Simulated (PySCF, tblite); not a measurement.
# C7H4FNO: geometry, infrared bands and NMR shifts

Wanted: the infrared bands and NMR shifts of C7H4FNO (`O=C=Nc1ccccc1F`), by calculation.

Computed with tblite 0.8.0 and PySCF 2.14.0, with density-fitted response routines of our own, on a single molecule in the gas phase. Atoms count from 0, in the outputs and in this text.

## 1. The molecule as given

14 atoms, charge 0, multiplicity 1; geometry from: force field or distance geometry start.

Bonds of the start (Å): O0–C1 1.27, C1–N2 1.27, N2–C3 1.44, C3–C4 1.38, C4–C5 1.39, C5–C6 1.37, C6–C7 1.40, C7–C8 1.39, C8–F9 1.35, C8–C3 1.39, C4–H10 1.08, C5–H11 1.10, C6–H12 1.08, C7–H13 1.08.

## 2. Geometry optimisation with GFN2-xTB

What the job is given:

```
{"job": {"kind": "relax", "xc": "GFN2-xTB", "basis": "xTB"}, "charge": 0, "multiplicity": 1}
O      3.902700     0.440900     0.713200
C      2.932200     0.594900    -0.096700
N      1.958800     0.717000    -0.898600
C      0.633400     0.346500    -0.459200
C     -0.240100     1.249700     0.114000
C     -1.494200     0.804100     0.514400
C     -1.866600    -0.503600     0.377500
C     -0.980200    -1.430700    -0.178500
C      0.265900    -0.985400    -0.589400
F      1.170700    -1.821600    -1.143700
H      0.036300     2.287000     0.220900
H     -2.169500     1.545500     0.958700
H     -2.852600    -0.787200     0.728200
H     -1.297500    -2.457700    -0.282800
```

On the command line:

```
$ OMP_NUM_THREADS=1 python probes_run.py task.json out
```

The driver reads the jobs from task.json and runs them one after another.

**Question.** This job is followed by: GFN2-xTB harmonic vibrations, gas phase; GIAO PBE0/pcSseg-1 NMR shielding, non-relativistic, gas phase. What will the session give for the following? strongest single infrared mode (GFN2-xTB); zero-point energy (GFN2-xTB); ¹³C shifts against TMS (PBE0/pcSseg-1); ¹H shifts against TMS (PBE0/pcSseg-1); ¹⁷O shifts against H2O (PBE0/pcSseg-1); ¹⁵N shifts against NH3 (PBE0/pcSseg-1); ¹⁹F shifts against CFCl3 (PBE0/pcSseg-1); surface potential, 1st and 99th percentile.

As calculated:

| quantity | value |
| --- | --- |
| strongest single infrared mode (GFN2-xTB) | 2487 cm⁻¹, 2167 km/mol |
| zero-point energy (GFN2-xTB) | 58.3 kcal/mol |
| ¹³C shifts against TMS (PBE0/pcSseg-1) | 168.2, 132.2, 131.1, 130.5, 130.3, 127.7, 121.8 ppm |
| ¹H shifts against TMS (PBE0/pcSseg-1) | 7.51, 7.46, 7.41, 7.40 ppm |
| ¹⁷O shifts against H2O (PBE0/pcSseg-1) | 170.2 ppm |
| ¹⁵N shifts against NH3 (PBE0/pcSseg-1) | 56.6 ppm |
| ¹⁹F shifts against CFCl3 (PBE0/pcSseg-1) | -131.0 ppm |
| measured, and computed on the same scale | F9 δ -122.8, -131.0 ppm |
| surface potential, 1st and 99th percentile | -1.05 V and 1.16 V |

The optimisation took 81 steps and gained 1.281 eV; among the close pairs (by a distance rule), O0–C1 changed most, from 1.273 to 1.155 Å. No mode is imaginary among the 36: a minimum at this level. The strongest single mode, at 2487 cm⁻¹, moves mainly C1. GFN2-xTB is a fitted tight-binding method: band positions and strengths are rough. Its intensities can rank the bands wrongly. At PBE0/pcSseg-1: The largest span, 308 ppm, is at C1, where the paramagnetic term is -205 ppm. The one measured ¹⁹F shift is missed by -8.2 ppm (computed less measured, unscaled). Vibration, temperature and solvent are missing from the calculation, and it holds one conformer, so part of the miss against the measured shifts is not the functional's. NICS(1)zz of -27 ppm above the planar ring from C3 marks a diatropic (aromatic) ring current. By nearest atom (PBE0/pcSseg-1), the HOMO sits on C3, C6 about 17 % each; N2 15 % and the LUMO on C3, C6 about 20 % each; C4, C7 about 12 % each.

**Sources of the measured values.**

From G. Saielli, R. Bini, A. Bagno, Computational 19F NMR. 2. Organic compounds, RSC Adv. 2014, ESI (exp. from Berger-Braun-Kalinowski 1994 and Everett 1995): ¹⁹F shift of F9 against CFCl3 (phase not stated) -122.8 ppm.

Timing: one of the runs behind this, the PBE0/pcSseg-1 NMR shielding run (14 atoms in its input), took 58 s (wall time) on one thread (processor not recorded).
